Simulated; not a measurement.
# GdTiGe (P4/nmm): response to moved atoms and strain, part 2 of 4

Aim: move atoms of GdTiGe (P4/nmm) or strain its cell, and read the forces, the stress and the rise in energy.

DFT PBE, scalar-relativistic, plane waves, PAW.

## Step 3: Atom 6 (Ge) moved 0.2 Å along z

Input file input.yaml:

```yaml
crystal:
  lattice:
    - [4.0700018006, 0.0, 0.0]
    - [0.0, 4.0700018006, 0.0]
    - [0.0, 0.0, 7.808111614]
  atoms:
    - { symbol: Gd, position: [0.5, 0.0, 0.6537188907], spin: 7.84 }
    - { symbol: Gd, position: [0.0, 0.5, 0.3462811093], spin: 7.84 }
    - { symbol: Ti, position: [0.0, 0.0, 0.0] }
    - { symbol: Ti, position: [0.5, 0.5, 0.0] }
    - { symbol: Ge, position: [0.5, 0.0, 0.2366663676] }
    - { symbol: Ge, position: [0.0, 0.5, 0.7889480203] }
basis:
  ecutwfc: 420
  ecutrho_ratio: 4
kpoints:
  mp_grid: { grid: [8, 8, 4] }
hamiltonian:
  xc: pbe
scf:
  occupations: { method: gaussian, width: 0.05 }
  lower_state_search: "off"
output:
  forces: true
  stress: true
  eigenvalues: true
  populations: true
magnetization:
  spin_polarized: true
checkpoint:
  read: start.run
  write: ck
  compress: false
  write_wavefunctions: false
  write_every: 100000
```

start.run holds the converged state of the cell before the atoms were moved.

Run with:

```console
dft run input.yaml --threads 4 --pin off --max-ram 8192MiB --backend cpu --events-out ev --progress --plain --runs-dir out
```

What it wrote:

```text
Warning: checkpoint.read: the run can stay near the saved state's solution: 1 site(s) moved relative to the saved geometry (max |Δs| = 2.561e-2 fractional); the SCF starts from the saved state under `checkpoint.density_extrapolation: transplant`, in force with no word given. A run without `checkpoint.read` takes nothing of the state. A lower free energy from it at the same positions (and U, V and field ramp, if any), with starting moments typed, shows a solution that this start missed, and an equal or higher one rules none out (checkpoint.read, Limitations, in the input reference)
Warning: RAYON_NUM_THREADS=4 ignored (pool sized by the plan → 4); use --threads N
Gd: projections on atomic orbitals take those of the free atom [Kr 4d10] 4f7 5s2 5p6 5d1 6s2, of charge +0.00 (hamiltonian.pseudopotentials.projection_atoms); the dataset's partial waves leave at most 2.5e-4 of an orbital's norm unspanned inside its sphere
Engine: dft, x86_64-unknown-linux-gnu
Pseudopotentials: kind: paw
Pseudopotential: Gd, paw, valence charge 18, recommended cutoff 420 eV (normal), Gd.paw
Pseudopotential: Ti, paw, valence charge 12, recommended cutoff 420 eV (normal), Ti.paw
Pseudopotential: Ge, paw, valence charge 14, recommended cutoff 420 eV (normal), Ge.paw
Functional definition: PBE
  parameter kappa = 0.804
  parameter beta = 0.06672455060314922
  exchange = pbe_x(kappa = kappa, mu = beta*pi^2/3)
  correlation = pbe_c(beta = beta)
Crystal: 6 atoms, lattice volume = 129.341 Å³
Basis set: ecut = 420 eV, 2515 PW (Γ), exchange–correlation on 60×60×108 points (8 copies of the dense FFT grid, shifted against one another)
Bands: 63, of which v1, the nominal top of the filled ones, is band 44 counted from 1 (43 counted from 0)
Symmetry: 8 space group operations
Space group: P4mm (ITA 99), of the structure as read, at distance tolerance 5.1e-5 Å
Magnetic group: BNS 99.163 (UNI 823), of the structure as read, at distance tolerance 5.1e-5 Å
k-points: 45 of 256 (time reversal used)
Non-local potential: Gd, projectors of the file, l = 0: 3, l = 1: 2, l = 2: 2, l = 3: 3
Non-local potential: Ti, projectors of the file, l = 0: 3, l = 1: 2, l = 2: 3, l = 3: 1
Non-local potential: Ge, projectors of the file, l = 0: 2, l = 1: 2, l = 2: 3, l = 3: 1
PAW form: soft (Blöchl's): semilocal exchange-correlation on the pseudo side does not see the compensation charge
PAW one-centre angular grid: Gd, 590 points (default); XC on 64 Gauss nodes
PAW one-centre angular grid: Ti, 590 points (default); XC on 64 Gauss nodes
PAW one-centre angular grid: Ge, 590 points (default); XC on 64 Gauss nodes
Initial density: read from a saved state, or passed on in memory by an earlier SCF of this step, an earlier step, the calling program or the single point that the run made first, carried with its atoms to this geometry
Starting moments: Σ|m| = 15.68 μB on 2 of 6 sites; this step starts from the density that it was given
Initial wavefunctions: pseudopotential atomic-orbital guess
Functional: x = pbe(κ = 0.804, μ = 0.2195149727645171), c = pbe(β = 0.06672455060314922)
iter 1 solved again at ethr=7.31e-5 eV; its pass at ethr=3.10e-3 eV (dr2=6.43e-2 eV) is discarded
SCF iter   1: F=—  HF=-32257.788690 eV  |F-HF|=—  |Δ(HF+E_count)|=         —  Δρ=4.19e-3 (↑4.19e-3 ↓3.93e-3)  dr2=6.46e-2  dr2_m=2.33e-3  M=13.976 μB ∫|m|=16.333 μB  β_m=0.30  ethr=7.31e-5  ⟨swp⟩=1.9  Hψ=28279  notcnv=0
preconditioner: auto → Kerker (q_TF=auto, 2.559 Å⁻¹)  [metal: Δε(μ)=0.005 eV  Ē_g=14.222 eV  σ=0.050 eV  W_gap=0.06  n_scr=38 (ndim 8)  ℏωp=26.9 eV  f_vac=0.000  D(μ)=4.58/eV (n_scr^D=38)]
spin=Collinear: Kerker preconditioning applied to the charge; magnetization (m = ρ↑ − ρ↓) channel mixes plain (no charge-response kernel on spin).
SCF iter   2: F=—  HF=-32257.784556 eV  |F-HF|=—  |Δ(HF+E_count)|=   4.13e-3  Δρ=3.10e-3 (↑3.04e-3 ↓3.10e-3)  dr2=3.21e-2  dr2_m=1.83e-3  M=14.010 μB ∫|m|=16.327 μB  β_m=0.65  ethr=7.31e-5  ⟨swp⟩=2.0  Hψ=6050  notcnv=0
SCF iter   3: F=—  HF=-32257.783109 eV  |F-HF|=—  |Δ(HF+E_count)|=   1.45e-3  Δρ=1.61e-3 (↑1.61e-3 ↓1.28e-3)  dr2=2.12e-2  dr2_m=3.76e-4  M=14.099 μB ∫|m|=16.317 μB  β_m=0.60  ethr=3.65e-5  ⟨swp⟩=2.1  Hψ=10438  notcnv=0
SCF iter   4: F=—  HF=-32257.781947 eV  |F-HF|=—  |Δ(HF+E_count)|=   1.16e-3  Δρ=6.16e-4 (↑4.21e-4 ↓6.16e-4)  dr2=1.31e-3  dr2_m=1.41e-4  M=14.139 μB ∫|m|=16.301 μB  β_m=0.66  ethr=2.41e-5  ⟨swp⟩=2.4  Hψ=9017  notcnv=0
SCF iter   5: F=—  HF=-32257.782035 eV  |F-HF|=—  |Δ(HF+E_count)|=   8.82e-5  Δρ=4.27e-4 (↑3.07e-4 ↓4.27e-4)  dr2=6.75e-4  dr2_m=5.81e-5  M=14.161 μB ∫|m|=16.302 μB  β_m=0.63  ethr=1.49e-6  ⟨swp⟩=2.1  Hψ=8746  notcnv=0
SCF iter   6: F=—  HF=-32257.781970 eV  |F-HF|=—  |Δ(HF+E_count)|=   6.50e-5  Δρ=1.18e-4 (↑1.01e-4 ↓1.18e-4)  dr2=6.35e-5  dr2_m=6.12e-6  M=14.172 μB ∫|m|=16.295 μB  β_m=0.72  ethr=7.67e-7  ⟨swp⟩=2.0  Hψ=8047  notcnv=0  defer=1
SCF iter   7: F=—  HF=-32257.781938 eV  |F-HF|=—  |Δ(HF+E_count)|=   3.18e-5  Δρ=1.17e-4 (↑6.40e-5 ↓1.17e-4)  dr2=5.59e-5  dr2_m=2.15e-6  M=14.177 μB ∫|m|=16.292 μB  β_m=0.72  ethr=7.22e-8  ⟨swp⟩=2.0  Hψ=9330  notcnv=0  defer=1
SCF iter   8: F=—  HF=-32257.781928 eV  |F-HF|=—  |Δ(HF+E_count)|=   1.07e-5  Δρ=2.40e-5 (↑1.61e-5 ↓2.40e-5)  dr2=3.30e-6  dr2_m=1.54e-7  M=14.178 μB ∫|m|=16.291 μB  β_m=0.79  ethr=6.35e-8  ⟨swp⟩=2.0  Hψ=6981  notcnv=0  defer=2
SCF iter   9: F=—  HF=-32257.781928 eV  |F-HF|=—  |Δ(HF+E_count)|=   1.23e-7  Δρ=9.32e-6 (↑7.41e-6 ↓9.32e-6)  dr2=4.54e-7  dr2_m=9.32e-9  M=14.178 μB ∫|m|=16.290 μB  β_m=0.71  ethr=3.75e-9  ⟨swp⟩=2.0  Hψ=8683  notcnv=0  defer=3
iter 10 met the thresholds in force, and the SCF goes on: an eigenvalue changes by 1.18 meV, over its tolerance of 0.50 meV (output.eigenvalues, Limitations)
SCF iter  10: F=-32257.781928 eV  HF=-32257.781928 eV  |F-HF|=5.10e-8  |Δ(HF+E_count)|=   1.40e-7  Δρ=3.50e-6 (↑3.50e-6 ↓3.33e-6)  dr2=7.94e-8  dr2_m=2.80e-9  M=14.178 μB ∫|m|=16.290 μB  β_m=0.75  ethr=1.14e-10  ⟨swp⟩=4.5  Hψ=23218  notcnv=0
SCF iter  11: F=-32257.781928 eV  HF=-32257.781928 eV  |F-HF|=1.30e-9  |Δ(HF+E_count)|=   1.40e-8  Δρ=1.43e-6 (↑1.28e-6 ↓1.43e-6)  dr2=6.86e-9  dr2_m=9.07e-10  M=14.178 μB ∫|m|=16.290 μB  ethr=9.02e-11  ⟨swp⟩=2.0  Hψ=17544  notcnv=0
the search or the solves at the SCF's close seem to have found levels that the self-consistency loop had missed (the run counts 3). By its estimate they hold under 1e-12 electrons; where the run keeps them, the occupations were computed again with them
SCF 1 converged in 11 iterations: F = -32257.781928 eV  dr2 = 6.86e-9
SCF converged after 11 iterations
an eigenvalue changed by more than its tolerance at an iteration that met the thresholds in force, so the SCF went on 1 time: the last check found none over its tolerance
Magnetization: 14.1780 μB (51.0890 up, 36.9110 down)
Absolute magnetization: 16.2907 μB (∫|ρ↑−ρ↓|, with the PAW one-centre terms)
Spin contamination: 0.8990 ħ² per cell (⟨S²⟩ above its minimum at these occupations)
Per-site moments (μB) at R_I (Å): [(7.168741636461519, 1.2645226785343753), (7.146184044474389, 1.2385304762216955), (-0.3783581275848805, 1.0801563145468496), (-0.3783581275848802, 1.0801563145468496), (-0.029154619770147605, 1.1338894534363295), (-0.027305898639754723, 1.0801563145468496)]
Free energy (F): -32257.781928 eV
Harris-Foulkes:  -32257.781928 eV  (|F-HF|=1.30e-9)
Internal energy: -32257.775485 eV  (E = F + TS)
E sigma→0 (E₀):  -32257.778706 eV
Entropy (-TS):   -0.006443 eV (-1.074 meV/atom)
Fermi energy:    12.868615 eV
--- Per-component energies (eV) ---
  E_band       = -509.212634
  E_kinetic    = 1579.373846
  E_local      = -10189.987965  (includes V_loc(G=0)·N_el)
  E_nonlocal   = 1429.838174
  E_hartree    = 4365.670581
  E_xc         = -816.554043
  E_vxc        = -884.266276  (∫ρ·V_xc dr)
  E_paw        = -19033.551333  (= ΣΔE_a)
  E_vpaw       = -1175.513394  (= ΣTr[D̂ρ^β])
  E_aug_tail   = 0.000839  (compensation charges beyond the density's cutoff)
  E_ewald      = -9592.565583
  E_smearing   = -0.006443  (= −TS)
  E_closure    = -0.000000  (closes the sum)
  Σ components = -32257.781928   (vs F -32257.781928, Δ=0.00e0)
--- Forces (eV/Å), atoms counted from 1 ---
  atom   1  Gd    -0.00000000     0.00000000     0.17382912
  atom   2  Gd     0.00000000     0.00000000     0.21086228
  atom   3  Ti     0.00000000     0.00000000     0.50944024
  atom   4  Ti    -0.00000000     0.00000000     0.50944024
  atom   5  Ge    -0.00000000     0.00000000    -0.06979996
  atom   6  Ge     0.00000000     0.00000000    -1.33379109
  max |Σ_I F_I| component: 1.92e-5 eV/Å
--- Stress (GPa, compression-positive) ---
        1.043797       0.000000      -0.000000
        0.000000       1.043797       0.000000
       -0.000000       0.000000       0.976557
  P = ⅓ Tr σ = 1.0214 GPa (10.214 kbar)
--- Band table (eV; the first three rows and the last of 90) ---
  k-point 0 ↑: bands = ["-43.5953", "-43.5040", "-32.0294", "-31.9550", "-19.9769", "-19.9769", "-19.9257", "-19.8290", "-19.6332", "-19.6332", "-10.6688", "-10.6688", "-10.6586", "-10.6545", "-10.6491", "-10.5910", "-10.5910", "-10.5891", "-10.5853", "-10.5846", "-9.4923", "-9.4607", "-9.4607", "-9.3244", "-9.3244", "-9.3152", "3.5378", "4.5342", "8.4005", "8.4118", "8.4118", "8.4369", "8.4443", "8.4494", "8.4494", "8.4809", "8.4873", "8.4927", "8.4927", "8.5099", "8.5099", "8.5164", "8.7254", "10.3553", "11.1900", "11.1900", "11.6264", "12.0125", "12.4729", "12.7115", "12.7505", "12.7505", "13.4859", "14.2769", "14.2769", "14.6389", "15.1483", "15.3425", "15.7530", "15.7530", "16.0045", "16.3249", "16.4543"]
  k-point 1 ↑: bands = ["-43.5953", "-43.5040", "-32.0295", "-31.9550", "-19.9769", "-19.9769", "-19.9257", "-19.8290", "-19.6332", "-19.6332", "-10.6688", "-10.6688", "-10.6587", "-10.6545", "-10.6491", "-10.5910", "-10.5910", "-10.5891", "-10.5854", "-10.5846", "-9.4890", "-9.4611", "-9.4611", "-9.3240", "-9.3240", "-9.3186", "3.6507", "4.3989", "8.4018", "8.4114", "8.4114", "8.4374", "8.4477", "8.4477", "8.4535", "8.4784", "8.4883", "8.4942", "8.4942", "8.5105", "8.5105", "8.5158", "8.8011", "9.9621", "11.2204", "11.2204", "11.7521", "12.1205", "12.4783", "12.6685", "12.6685", "13.0838", "13.1461", "14.4216", "14.4216", "14.9203", "15.2843", "15.4059", "15.4059", "15.5918", "16.0046", "16.3930", "16.6854"]
  k-point 2 ↑: bands = ["-43.5953", "-43.5040", "-32.0295", "-31.9550", "-19.9769", "-19.9769", "-19.9257", "-19.8290", "-19.6332", "-19.6332", "-10.6688", "-10.6688", "-10.6589", "-10.6545", "-10.6491", "-10.5909", "-10.5909", "-10.5891", "-10.5855", "-10.5846", "-9.4855", "-9.4615", "-9.4615", "-9.3236", "-9.3236", "-9.3221", "3.8348", "4.1921", "8.4031", "8.4111", "8.4111", "8.4379", "8.4462", "8.4462", "8.4551", "8.4757", "8.4870", "8.4957", "8.4957", "8.5112", "8.5112", "8.5151", "9.0100", "9.4930", "11.2534", "11.2534", "11.9482", "12.3463", "12.4837", "12.5869", "12.5869", "12.6921", "13.3261", "14.7616", "14.7616", "14.9152", "14.9152", "15.2321", "15.5843", "15.9782", "16.0069", "16.4551", "16.8826"]
  k-point 44 ↓: bands = ["-43.9137", "-43.9137", "-28.8489", "-28.7838", "-20.4222", "-20.3961", "-20.2328", "-20.2328", "-19.9765", "-19.9593", "-10.6768", "-10.6768", "-10.6585", "-10.6554", "-10.6506", "-10.5967", "-10.5967", "-10.5950", "-10.5856", "-10.5799", "-7.2697", "-7.2697", "-7.0646", "-7.0646", "-7.0290", "-6.9905", "4.9141", "5.0245", "9.5689", "9.5689", "11.0001", "11.0274", "11.3643", "11.3643", "12.2062", "12.2399", "12.4931", "12.4931", "13.6324", "13.6324", "13.6509", "13.6509", "13.6812", "13.7263", "13.7263", "13.7265", "13.7393", "13.7465", "13.7465", "13.7596", "13.7796", "13.7830", "13.9124", "13.9124", "14.5816", "14.5816", "15.0162", "15.1130", "16.3629", "16.3629", "17.9925", "18.0754", "18.2943"]
--- Löwdin populations: 6 sites ---
  site symbol       q [e]    m [muB]
     0     Gd     17.7433     7.6160
     1     Gd     17.7755     7.5938
     2     Ti     11.4394    -0.5004
     3     Ti     11.4394    -0.5004
     4     Ge     14.6432    -0.0324
     5     Ge     14.6465    -0.0252
  spilling = 0.003553 (of n_electrons = 88.000000)
```

It took 33 s on 4 threads of Intel Xeon Platinum 8259CL at 2.50GHz (Skylake/Cascade Lake), shared host; peak memory 0.92 GiB.

This gives: volume 21.557 Å³/atom, pressure 1.02 GPa, a metal on this mesh, moments in the atoms' spheres Gd 7.17, 7.15; Ti -0.38 μB.

Forces on the atoms, as numbers:

```
atom  x (eV/Å)  y (eV/Å)  z (eV/Å)
 Gd1     0.000     0.000     0.174
 Gd2     0.000     0.000     0.211
 Ti3     0.000     0.000     0.509
 Ti4     0.000     0.000     0.509
 Ge5     0.000     0.000    -0.070
 Ge6     0.000     0.000    -1.334
```

(Continued in part 3 of 4.)
